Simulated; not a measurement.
# W(100) (Im-3m bulk, slab 6 Å thick) with one adsorbed N2 in a 2 × 2 cell: what a tunnelling microscope would see

Aim: relax W(100) (Im-3m bulk, slab 6 Å thick) with one adsorbed N2 in a 2 × 2 cell, then simulate its STM images at several biases, and see how charge moves on adsorption.

The COD cell was measured well above room temperature, so it is larger than a cold one.

Program: an electronic-structure code. Level of theory: DFT PBE+D3(BJ), scalar-relativistic, plane waves, PAW. These are calculated values, not measurements.

## (1) The system as given

The structure is orthorhombic, space group Pmm2 (No. 25). Conventional cell: a = 6.389 Å, b = 6.389 Å, c = 29.469 Å, α = 90.00°, β = 90.00°, γ = 90.00°. W (site symmetry m) is surrounded by 4 W at 2.77 Å. W (site symmetry m) is surrounded by 8 W at 2.77 Å. Only part of the 12 independent sites is listed.

Structure file:

```xyz
22
Lattice="6.3892 0.0000 0.0000 0.0000 6.3892 0.0000 0.0000 0.0000 29.4692" Properties=species:S:1:pos:R:3 pbc="T T T"
W     1.5973    1.5973   10.0000
W     1.5973    4.7919   10.0000
W     4.7919    1.5973   10.0000
W     4.7919    4.7919   10.0000
W     0.0000    0.0000   11.5973
W     0.0000    3.1946   11.5973
W     3.1946    0.0000   11.5973
W     3.1946    3.1946   11.5973
W     1.5973    1.5973   13.1946
W     1.5973    4.7919   13.1946
W     4.7919    1.5973   13.1946
W     4.7919    4.7919   13.1946
W     0.0000    0.0000   14.7919
W     0.0000    3.1946   14.7919
W     3.1946    0.0000   14.7919
W     3.1946    3.1946   14.7919
W     1.5973    1.5973   16.3892
W     1.5973    4.7919   16.3892
W     4.7919    1.5973   16.3892
W     4.7919    4.7919   16.3892
N     0.0000    1.5973   18.3692
N     0.0000    1.5973   19.4692
```

Slab cut from the bulk at the bulk's listed lattice constants, lower half held.

## (2) Relaxing the atoms

input.yaml

```yaml
crystal:
  lattice:
    - [6.3892, 0.0, 0.0]
    - [0.0, 6.3892, 0.0]
    - [0.0, 0.0, 29.4692001891]
  atoms:
    - { symbol: W, position: [0.25, 0.25, 0.3393373399] }
    - { symbol: W, position: [0.25, 0.75, 0.3393373399] }
    - { symbol: W, position: [0.75, 0.25, 0.3393373399] }
    - { symbol: W, position: [0.75, 0.75, 0.3393373399] }
    - { symbol: W, position: [0.0, 0.0, 0.3935396989] }
    - { symbol: W, position: [0.0, 0.5, 0.3935396989] }
    - { symbol: W, position: [0.5, 0.0, 0.3935396989] }
    - { symbol: W, position: [0.5, 0.5, 0.3935396989] }
    - { symbol: W, position: [0.25, 0.25, 0.4477420497] }
    - { symbol: W, position: [0.25, 0.75, 0.4477420497] }
    - { symbol: W, position: [0.75, 0.25, 0.4477420497] }
    - { symbol: W, position: [0.75, 0.75, 0.4477420497] }
    - { symbol: W, position: [0.0, 0.0, 0.5019444004] }
    - { symbol: W, position: [0.0, 0.5, 0.5019444004] }
    - { symbol: W, position: [0.5, 0.0, 0.5019444004] }
    - { symbol: W, position: [0.5, 0.5, 0.5019444004] }
    - { symbol: W, position: [0.25, 0.25, 0.5561467595] }
    - { symbol: W, position: [0.25, 0.75, 0.5561467595] }
    - { symbol: W, position: [0.75, 0.25, 0.5561467595] }
    - { symbol: W, position: [0.75, 0.75, 0.5561467595] }
    - { symbol: "N", position: [0.0, 0.25, 0.6233355528] }
    - { symbol: "N", position: [0.0, 0.25, 0.6606626601] }
basis:
  ecutwfc: 420.0
  fft_grid_basis: typed
kpoints:
  mp_grid: { grid: [4, 4, 1] }
hamiltonian:
  xc: pbe
  dispersion: d3bj
  pseudopotentials: { kind: paw }
scf:
  occupations: { method: gaussian, width: 0.1 }
output:
  forces: true
  eigenvalues: true
efield:
  axis: 3
  dipole_correction: true
  ramp_width: 0.04
relax:
  adjacent_minimum: "off"
  f_tol: 0.04
  max_steps: 40
  constraints: [{ sites: [0, 1, 2, 3, 4, 5, 6, 7] }]
```

Command:

```
> dft run input.yaml --threads 4 --pin off --max-ram 8847MiB --backend cpu --events-out ev --progress --plain --runs-dir out
```

Standard output:

```text
Warning: RAYON_NUM_THREADS=4 ignored (pool sized by the plan → 4); use --threads N
Engine: dft, aarch64-unknown-linux-gnu
Pseudopotentials: kind: paw
Pseudopotential: W, paw, valence charge 14, recommended cutoff 420 eV (normal), W.paw
Pseudopotential: N, paw, valence charge 5, recommended cutoff 420 eV (normal), N.paw
Functional definition: PBE
  parameter kappa = 0.804
  parameter beta = 0.06672455060314922
  exchange = pbe_x(kappa = kappa, mu = beta*pi^2/3)
  correlation = pbe_c(beta = beta)
Crystal: 22 atoms, lattice volume = 1202.988 Å³
Basis set: ecut = 420 eV, 23575 PW (Γ), exchange–correlation on 90×90×400 points (8 copies of the dense FFT grid, shifted against one another)
Bands: 174, of which v1, the nominal top of the filled ones, is band 145 counted from 1 (144 counted from 0)
Symmetry: 4 space group operations
Space group: Pmm2 (ITA 25), of the structure as read, at distance tolerance 1.1e-4 Å
k-points: 9 of 16
Non-local potential: W, projectors of the file, l = 0: 3, l = 1: 2, l = 2: 2, l = 3: 1
Non-local potential: N, projectors of the file, l = 0: 2, l = 1: 2, l = 2: 1
PAW form: soft (Blöchl's): semilocal exchange-correlation on the pseudo side does not see the compensation charge
PAW one-centre angular grid: W, 590 points (default); XC on 64 Gauss nodes
PAW one-centre angular grid: N, 110 points (default); XC on 64 Gauss nodes
Initial density: superposition of atomic densities (neutral atoms: chi_scale 0, normalization atom), corrected by the library's trained network
Initial wavefunctions: pseudopotential atomic-orbital guess
Functional: x = pbe(κ = 0.804, μ = 0.2195149727645171), c = pbe(β = 0.06672455060314922)
SCF iter   1: F=—  HF=-208452.444293 eV  |F-HF|=—  |Δ(HF+E_count)|=         —  Δρ=7.29e-3  dr2=4.39e0  ethr=1.77e-3  p=-0.193 e·Å  D=-2.91e-2 V/Å  ΔV_dip=0.86 eV  dr2_dipole=1.22e0  V_vac-E_F(+/−)=5.16/4.31 eV  ⟨swp⟩=10.4  Hψ=8071  notcnv=0
efield: sawtooth ramp at fractional position 0.9800 (placed from the atoms, in the widest stretch of the axis that holds none; the zero of the levels goes with the place), width 0.0400; the density the first Hamiltonian is built on has a dipole p = -0.193 e·Å; the dipole correction subtracts the counter field D = -2.91e-2 V/Å, which shifts the + side's vacuum level by +0.86 eV against the − side's; the planar-averaged density in the ramp window peaks in size at 3.0e-6 e/Å³
preconditioner: auto → LDOS  [metal: Δε(μ)=0.004 eV  Ē_g=4.389 eV  σ=0.100 eV  W_gap=0.02  n_scr=184 (ndim 8)  ℏωp=12.1 eV  f_vac=0.627  D(μ)=25.32/eV (n_scr^D=130)  β→1.0]
SCF iter   2: F=—  HF=-208452.208537 eV  |F-HF|=—  |Δ(HF+E_count)|=   2.36e-1  Δρ=7.99e-3  dr2=2.76e0  ethr=1.51e-3  p=0.052 e·Å  D=7.89e-3 V/Å  ΔV_dip=-0.23 eV  dr2_dipole=6.59e-1  V_vac-E_F(+/−)=4.07/4.31 eV  ⟨swp⟩=3.4  Hψ=2538  notcnv=0  defer=166
SCF iter   3: F=—  HF=-208452.076520 eV  |F-HF|=—  |Δ(HF+E_count)|=   1.32e-1  Δρ=1.80e-3  dr2=2.52e-1  ethr=9.52e-4  p=-0.049 e·Å  D=-7.34e-3 V/Å  ΔV_dip=0.22 eV  dr2_dipole=7.67e-2  V_vac-E_F(+/−)=4.48/4.26 eV  ⟨swp⟩=2.7  Hψ=2499  notcnv=0  defer=118
SCF iter   4: F=—  HF=-208452.057162 eV  |F-HF|=—  |Δ(HF+E_count)|=   1.94e-2  Δρ=7.09e-4  dr2=1.62e-2  ethr=8.68e-5  p=-0.005 e·Å  D=-7.89e-4 V/Å  ΔV_dip=0.02 eV  dr2_dipole=1.89e-4  V_vac-E_F(+/−)=4.27/4.24 eV  ⟨swp⟩=1.9  Hψ=1992  notcnv=0  defer=123
SCF iter   5: F=—  HF=-208452.055563 eV  |F-HF|=—  |Δ(HF+E_count)|=   1.60e-3  Δρ=3.09e-4  dr2=6.30e-3  ethr=5.58e-6  p=0.005 e·Å  D=7.17e-4 V/Å  ΔV_dip=-0.02 eV  dr2_dipole=2.13e-3  V_vac-E_F(+/−)=4.21/4.23 eV  ⟨swp⟩=2.6  Hψ=2149  notcnv=0  defer=126
SCF iter   6: F=—  HF=-208452.055631 eV  |F-HF|=—  |Δ(HF+E_count)|=   6.80e-5  Δρ=1.62e-4  dr2=1.80e-3  ethr=2.17e-6  p=0.003 e·Å  D=5.16e-4 V/Å  ΔV_dip=-0.02 eV  dr2_dipole=5.77e-4  V_vac-E_F(+/−)=4.21/4.22 eV  ⟨swp⟩=2.0  Hψ=1669  notcnv=0  defer=126
SCF iter   7: F=—  HF=-208452.055647 eV  |F-HF|=—  |Δ(HF+E_count)|=   1.53e-5  Δρ=3.66e-5  dr2=6.26e-5  ethr=6.20e-7  p=0.002 e·Å  D=3.67e-4 V/Å  ΔV_dip=-0.01 eV  dr2_dipole=1.94e-5  V_vac-E_F(+/−)=4.21/4.22 eV  ⟨swp⟩=2.0  Hψ=1977  notcnv=0  defer=126
SCF iter   8: F=-208452.055661 eV  HF=-208452.055664 eV  |F-HF|=3.36e-6  |Δ(HF+E_count)|=   1.77e-5  Δρ=1.31e-5  dr2=5.90e-6  ethr=1.38e-8  p=0.002 e·Å  D=3.49e-4 V/Å  ΔV_dip=-0.01 eV  dr2_dipole=1.08e-6  V_vac-E_F(+/−)=4.20/4.22 eV  ⟨swp⟩=17.8  Hψ=7584  notcnv=0
SCF 1 converged in 8 iterations: F = -208452.055661 eV  dr2 = 5.90e-6
relax step   1: F+E_penalty+E_count = -208452.05566105 eV  Δ(F+E_penalty+E_count) = +0.000e0 eV  max|allowed force component| = 3.976e0 eV/Å  Δτ_max = 0.0000 Å  (8 SCF iters, dr2 threshold 4.00e-5 eV, accepted)
[... from here on, the SCF cycles and remarks between the steps are left out ...]
relax step   2: F+E_penalty+E_count = -208452.66738245 eV  Δ(F+E_penalty+E_count) = -6.117e-1 eV  max|allowed force component| = 1.210e0 eV/Å  Δτ_max = 0.1948 Å  (7 SCF iters, dr2 threshold 1.00e-4 eV, accepted)
relax step   3: F+E_penalty+E_count = -208453.06009364 eV  Δ(F+E_penalty+E_count) = -3.927e-1 eV  max|allowed force component| = 1.046e0 eV/Å  Δτ_max = 0.1919 Å  (7 SCF iters, dr2 threshold 9.16e-5 eV, accepted)
relax step   4: F+E_penalty+E_count = -208453.19112630 eV  Δ(F+E_penalty+E_count) = -1.310e-1 eV  max|allowed force component| = 1.399e0 eV/Å  Δτ_max = 0.1984 Å  (6 SCF iters, dr2 threshold 1.00e-4 eV, accepted)
relax step   5: F+E_penalty+E_count = -208453.23523205 eV  Δ(F+E_penalty+E_count) = -4.411e-2 eV  max|allowed force component| = 6.065e-1 eV/Å  Δτ_max = 0.1949 Å  (6 SCF iters, dr2 threshold 1.00e-4 eV, accepted)
relax step   6: F+E_penalty+E_count = -208453.24628890 eV  Δ(F+E_penalty+E_count) = -1.106e-2 eV  max|allowed force component| = 1.051e-1 eV/Å  Δτ_max = 0.0628 Å  (6 SCF iters, dr2 threshold 6.91e-5 eV, accepted)
relax step   7: F+E_penalty+E_count = -208453.25045011 eV  Δ(F+E_penalty+E_count) = -4.161e-3 eV  max|allowed force component| = 6.463e-2 eV/Å  Δτ_max = 0.0181 Å  (7 SCF iters, accepted)
relax step   8: F+E_penalty+E_count = -208453.25237266 eV  Δ(F+E_penalty+E_count) = -1.923e-3 eV  max|allowed force component| = 7.054e-2 eV/Å  Δτ_max = 0.0197 Å  (7 SCF iters, accepted)
relax step   9: F+E_penalty+E_count = -208453.25477302 eV  Δ(F+E_penalty+E_count) = -2.400e-3 eV  max|allowed force component| = 1.147e-1 eV/Å  Δτ_max = 0.0656 Å  (7 SCF iters, dr2 threshold 1.88e-6 eV, accepted)
relax step  10: F+E_penalty+E_count = -208453.25915116 eV  Δ(F+E_penalty+E_count) = -4.378e-3 eV  max|allowed force component| = 6.601e-2 eV/Å  Δτ_max = 0.0388 Å  (6 SCF iters, dr2 threshold 1.32e-5 eV, accepted)
relax step  11: F+E_penalty+E_count = -208453.26054593 eV  Δ(F+E_penalty+E_count) = -1.395e-3 eV  max|allowed force component| = 6.927e-3 eV/Å  Δτ_max = 0.0096 Å  (7 SCF iters, accepted)
SCF converged after 7 iterations
Free energy (F): -208453.260546 eV
Harris-Foulkes:  -208453.260546 eV  (|F-HF|=3.02e-8)
Internal energy: -208453.152520 eV  (E = F + TS)
E sigma→0 (E₀):  -208453.206533 eV
Entropy (-TS):   -0.108026 eV (-4.910 meV/atom)
Fermi energy:    2.995711 eV
Dipole field:    D = -0.007532 V/Å  (p = -0.050072 e·Å, saw-weighted, corrected)
Work function:   Φ+ = 4.4763 eV   Φ− = 4.2544 eV
Levels:          The Fermi level and band energies are counted from a zero that moves with the ramp; work functions are not
--- Per-component energies (eV) ---
  E_band       = -7124.377188
  E_kinetic    = 9204.686134
  E_local      = -489519.957124  (includes V_loc(G=0)·N_el)
  E_nonlocal   = 124.997988
  E_hartree    = 240244.944460
  E_xc         = -5424.295011
  E_vxc        = -4882.523454  (∫ρ·V_xc dr)
  E_paw        = -171505.491231  (= ΣΔE_a)
  E_vpaw       = -2538.377602  (= ΣTr[D̂ρ^β])
  E_aug_tail   = -0.001024  (compensation charges beyond the density's cutoff)
  E_efield     = 0.000189  (sawtooth field / dipole correction)
  E_vefield    = -3.109608  (∫n·V_field dr)
  E_ewald      = 208431.511347
  E_disp       = -9.548247  (pairwise vdW)
  E_smearing   = -0.108026  (= −TS)
  E_closure    = -0.000000  (closes the sum)
  Σ components = -208453.260546   (vs F -208453.260546, Δ=0.00e0)
--- Forces (eV/Å), atoms counted from 1 ---
  atom   1  W     -0.16024482     0.00000000     1.67271624
  atom   2  W      0.04132267     0.00000000     1.65591061
  atom   3  W      0.16024482     0.00000000     1.67271624
  atom   4  W     -0.04132267     0.00000000     1.65591061
  atom   5  W      0.00000000     0.05300059    -1.69234921
  atom   6  W      0.00000000    -0.05300059    -1.69234921
  atom   7  W      0.00000000     0.04781798    -1.63648065
  atom   8  W      0.00000000    -0.04781798    -1.63648065
  atom   9  W      0.00092522     0.00000000     0.00176447
  atom  10  W      0.00013343     0.00000000    -0.00212534
  atom  11  W     -0.00092522     0.00000000     0.00176447
  atom  12  W     -0.00013343     0.00000000    -0.00212534
  atom  13  W      0.00000000    -0.00116023     0.00349276
  atom  14  W      0.00000000     0.00116023     0.00349276
  atom  15  W      0.00000000    -0.00223992     0.00307574
  atom  16  W      0.00000000     0.00223992     0.00307574
  atom  17  W     -0.00051575     0.00000000     0.00246304
  atom  18  W      0.00067286     0.00000000    -0.00692677
  atom  19  W      0.00051575     0.00000000     0.00246304
  atom  20  W     -0.00067286     0.00000000    -0.00692677
  atom  21  N      0.00000000     0.00000000    -0.00487229
  atom  22  N      0.00000000     0.00000000     0.00170107
  max |Σ_I F_I| component: 8.95e-5 eV/Å
--- Band table (eV; the first three rows and the last of 9) ---
  k-point 0: bands = ["-71.0610", "-71.0198", "-71.0197", "-71.0117", "-70.9711", "-70.9501", "-70.9496", "-70.9420", "-70.9224", "-70.8718", "-70.8552", "-70.8328", "-70.8316", "-70.8271", "-70.8239", "-70.8185", "-70.8176", "-70.8046", "-70.7986", "-70.7447", "-35.8882", "-35.8630", "-35.8449", "-35.8391", "-35.7761", "-35.7730", "-35.6106", "-35.5983", "-35.5895", "-35.5680", "-35.5063", "-35.5029", "-35.5007", "-35.4524", "-35.4506", "-35.4224", "-35.3734", "-35.3695", "-35.2927", "-35.2921", "-35.2779", "-35.2774", "-35.2464", "-35.2460", "-35.2424", "-35.1939", "-35.1914", "-35.1829", "-35.1774", "-35.1404", "-35.1107", "-35.0671", "-35.0642", "-35.0595", "-35.0290", "-35.0176", "-35.0138", "-35.0018", "-34.9949", "-34.9879", "-34.9792", "-34.9499", "-34.9192", "-34.9008", "-34.8973", "-34.8453", "-34.8335", "-34.7643", "-34.7577", "-34.7570", "-34.7398", "-34.7396", "-34.7365", "-34.7339", "-34.6683", "-34.6470", "-34.6446", "-34.6192", "-34.5925", "-34.5899", "-20.3339", "-8.2262", "-5.7500", "-4.8762", "-4.3407", "-3.9699", "-3.5054", "-2.8295", "-2.8276", "-2.7433", "-2.7256", "-2.4938", "-2.3709", "-2.2917", "-2.1600", "-2.1270", "-2.1218", "-1.5928", "-1.2504", "-1.2422", "-1.1918", "-1.1904", "-1.0542", "-0.8739", "-0.7400", "-0.3200", "-0.3139", "-0.2804", "-0.1555", "-0.1434", "0.0004", "0.0083", "0.0608", "0.0947", "0.3587", "0.4176", "0.5960", "0.6632", "0.6847", "0.6990", "0.7305", "0.8285", "1.1424", "1.1495", "1.5079", "1.6123", "1.6213", "1.6523", "1.8926", "1.9179", "1.9277", "1.9364", "1.9542", "2.0178", "2.1800", "2.2195", "2.2782", "2.6908", "2.6946", "2.7545", "2.7743", "2.8942", "2.9151", "2.9496", "2.9880", "3.0135", "3.1178", "3.2275", "3.4807", "3.5756", "3.9951", "4.0509", "4.1819", "4.2663", "4.4188", "4.4809", "4.4920", "4.5172", "4.5547", "4.6035", "4.6219", "4.6911", "4.7357", "4.7765", "4.7941", "4.8312", "5.0272", "5.1165", "5.1498", "5.1750", "5.2319", "5.2600", "5.3366", "5.5584"]
[... 3 lines left out ...]
--- Relaxed structure (11 steps of the walk, 11 accepted, 0 SCFs on fresh bases) ---
  F+E_penalty+E_count = -208453.26054593 eV   max|allowed force component| = 6.927e-3 eV/Å
  atoms:
    - { symbol: W, position: [0.25, 0.25, 0.3393373399] }
    - { symbol: W, position: [0.25, 0.7500000000000001, 0.3393373399] }
    - { symbol: W, position: [0.7500000000000001, 0.25, 0.3393373399] }
    - { symbol: W, position: [0.7500000000000001, 0.7500000000000001, 0.3393373399] }
    - { symbol: W, position: [0.0, 0.0, 0.3935396989] }
    - { symbol: W, position: [0.0, 0.5, 0.3935396989] }
    - { symbol: W, position: [0.5, 0.0, 0.3935396989] }
    - { symbol: W, position: [0.5, 0.5, 0.3935396989] }
    - { symbol: W, position: [0.25278395776572304, 0.25, 0.4460093880667215] }
    - { symbol: W, position: [0.2504320968171252, 0.7500000000000001, 0.44524159542256575] }
    - { symbol: W, position: [0.7472160422342772, 0.25, 0.4460093880667215] }
    - { symbol: W, position: [0.7495679031828748, 0.7500000000000001, 0.44524159542256575] }
    - { symbol: W, position: [-1.5071761287698272e-35, 0.0008403261385544695, 0.4998111072333806] }
    - { symbol: W, position: [0.0, 0.49915967386144566, 0.4998111072333806] }
    - { symbol: W, position: [0.5, -0.00383093980223236, 0.5016593991322356] }
    - { symbol: W, position: [0.5, 0.5038309398022323, 0.5016593991322356] }
    - { symbol: W, position: [0.25820783769073774, 0.25, 0.5497428231067429] }
    - { symbol: W, position: [0.23089627950095856, 0.7500000000000001, 0.5477529731091141] }
    - { symbol: W, position: [0.7417921623092621, 0.25, 0.5497428231067429] }
    - { symbol: W, position: [0.7691037204990415, 0.7500000000000001, 0.5477529731091141] }
    - { symbol: N, position: [0.0, 0.25, 0.6026024764818588] }
    - { symbol: N, position: [0.0, 0.25, 0.6415706609730807] }
```

Run time: 13 min. Hardware: 4 threads of Arm Neoverse V2, shared host; peak memory 4.2 GiB.

The steps of the relaxation:

```
step  E - E(step 1) (eV/cell)  largest force component (eV/Å)
   1                   0.0000                          3.9763
   2                  -0.6117                          1.2105
   3                  -1.0044                          1.0458
   4                  -1.1355                          1.3992
   5                  -1.1796                          0.6065
   6                  -1.1906                          0.1051
   7                  -1.1948                          0.0646
   8                  -1.1967                          0.0705
   9                  -1.1991                          0.1147
  10                  -1.2035                          0.0660
  11                  -1.2049                          0.0069
```

Step 1 is the start.

A dipole layer in the vacuum cancels the field that periodic copies would set up if the slab's two faces differ.

Atoms 1, 2, 3, 4, 5, 6, 7, 8 (counted from 1; the input counts from 0) are held at their places.

From the log: work function 4.48 eV (top face), 4.25 eV (bottom face); dipole along +c -0.050 e·Å per cell.

[end of part 1 of 4]
